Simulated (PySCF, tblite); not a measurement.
# C₅H₉ClO: geometry, infrared bands and NMR shifts

Aim: predict the infrared bands and NMR shifts of C₅H₉ClO (`CCCCC(=O)Cl`).

Programs: tblite 0.8.0 and PySCF 2.14.0, with density-fitted response routines of our own. Each step states its level of theory. These are calculated values for one molecule in the gas phase, unless marked as measured. Atoms are numbered from 0 throughout.

## 1. Starting geometry

16 atoms, charge 0, multiplicity 1; geometry from: force field or distance geometry start.

Bonds of the start (Å): C0–C1 1.51, C1–C2 1.53, C2–C3 1.52, C3–C4 1.51, C4–O5 1.24, C4–Cl6 1.74, C0–H7 1.10, C0–H8 1.09, C0–H9 1.09, C1–H10 1.11, C1–H11 1.09, C2–H12 1.09, C2–H13 1.10, C3–H14 1.10, C3–H15 1.09.

## 2. Geometry optimisation with GFN2-xTB

Job settings and geometry (Å):

```
{"job": {"kind": "relax", "xc": "GFN2-xTB", "basis": "xTB"}, "charge": 0, "multiplicity": 1}
C     -2.383100    -0.309900     0.173200
C     -1.035900     0.151800     0.667800
C      0.078200    -0.146100    -0.339500
C      1.434100     0.322900     0.157900
C      2.544400     0.036000    -0.824000
O      2.344600    -0.495600    -1.921700
Cl     4.092800     0.570900    -0.233100
H     -3.157200    -0.085600     0.923700
H     -2.394000    -1.387800    -0.017700
H     -2.664000     0.208900    -0.748300
H     -0.810700    -0.365900     1.619500
H     -1.070900     1.218700     0.893000
H      0.092200    -1.216200    -0.550100
H     -0.157300     0.363600    -1.290900
H      1.670200    -0.197900     1.102400
H      1.409000     1.394400     0.376300
```

Run with:

```bash
$ OMP_NUM_THREADS=1 python probes_run.py task.json out
```

The driver reads the jobs from task.json and runs them one after another.

**Question.** This job is followed by: GFN2-xTB harmonic vibrations, gas phase; GIAO PBE0/pcSseg-1 NMR shielding, non-relativistic, gas phase. Predict these results of the whole session: strongest single infrared mode (GFN2-xTB); zero-point energy (GFN2-xTB); 13C shifts against TMS (PBE0/pcSseg-1); 1H shifts against TMS (PBE0/pcSseg-1, means over atoms taken as alike); 17O shifts against H2O (PBE0/pcSseg-1); 35Cl shifts against HCl (PBE0/pcSseg-1); surface potential, 1st and 99th percentile.

The runs gave:

| quantity | value |
| --- | --- |
| strongest single infrared mode (GFN2-xTB) | 1846 cm⁻¹, 390 km/mol |
| zero-point energy (GFN2-xTB) | 82.0 kcal/mol |
| 13C shifts against TMS (PBE0/pcSseg-1) | 184.1, 51.2, 31.9, 26.5, 16.8 ppm |
| 1H shifts against TMS (PBE0/pcSseg-1, means over atoms taken as alike) | 2.85, 1.50, 1.17, 1.09 ppm |
| 17O shifts against H2O (PBE0/pcSseg-1) | 590.8 ppm |
| 35Cl shifts against HCl (PBE0/pcSseg-1) | 467 ppm |
| measured, and computed on the same scale | H14 δ 2.88, 2.85; H12 δ 1.67, 1.50; H10 δ 1.40, 1.17; H7 δ 0.93, 1.09 ppm |
| surface potential, 1st and 99th percentile | -1.25 V and 1.17 V |

Relaxing lowered the energy by 0.175 eV in 18 steps; the close pair that moved most is C4–O5, from 1.236 to 1.182 Å. All 42 modes are real, so the xTB geometry is a minimum. The strongest single mode, at 1846 cm⁻¹, moves mainly C4 and O5. Unscaled tight-binding wavenumbers are off by several per cent, some by more. Its intensities can rank the bands wrongly. The most deshielded hydrogen is H14, H15 (mean) (hydrogen on an sp3 CH2 α to a carbonyl), at 2.85 ppm: α to C=O. 4 measured 1H shifts can be compared: mean absolute error 0.15 ppm, mean signed error -0.07 ppm. Vibration, temperature and solvent are missing from the calculation, and it holds one conformer, so part of the miss against the measured shifts is not the functional's. At PBE0/pcSseg-1, counted by nearest atom on the grid, the HOMO lies on O5 55 %; Cl6 28 %, the LUMO on C4 48 %; O5 31 %.

**Sources of the measured values.**

Pretsch, Buehlmann, Badertscher, Structure Determination of Organic Compounds, 4th ed. (2009) reports, for a solution: 1H shift of H14, H15 against TMS 2.88 ppm; 1H shift of H12, H13 against TMS 1.67 ppm; 1H shift of H10, H11 against TMS 1.4 ppm; 1H shift of H7, H8, H9 against TMS 0.93 ppm.

Timing: one of the runs behind this, the PBE0/pcSseg-1 NMR shielding run (16 atoms in its input), took 23 s (wall time) on one thread (processor not recorded).
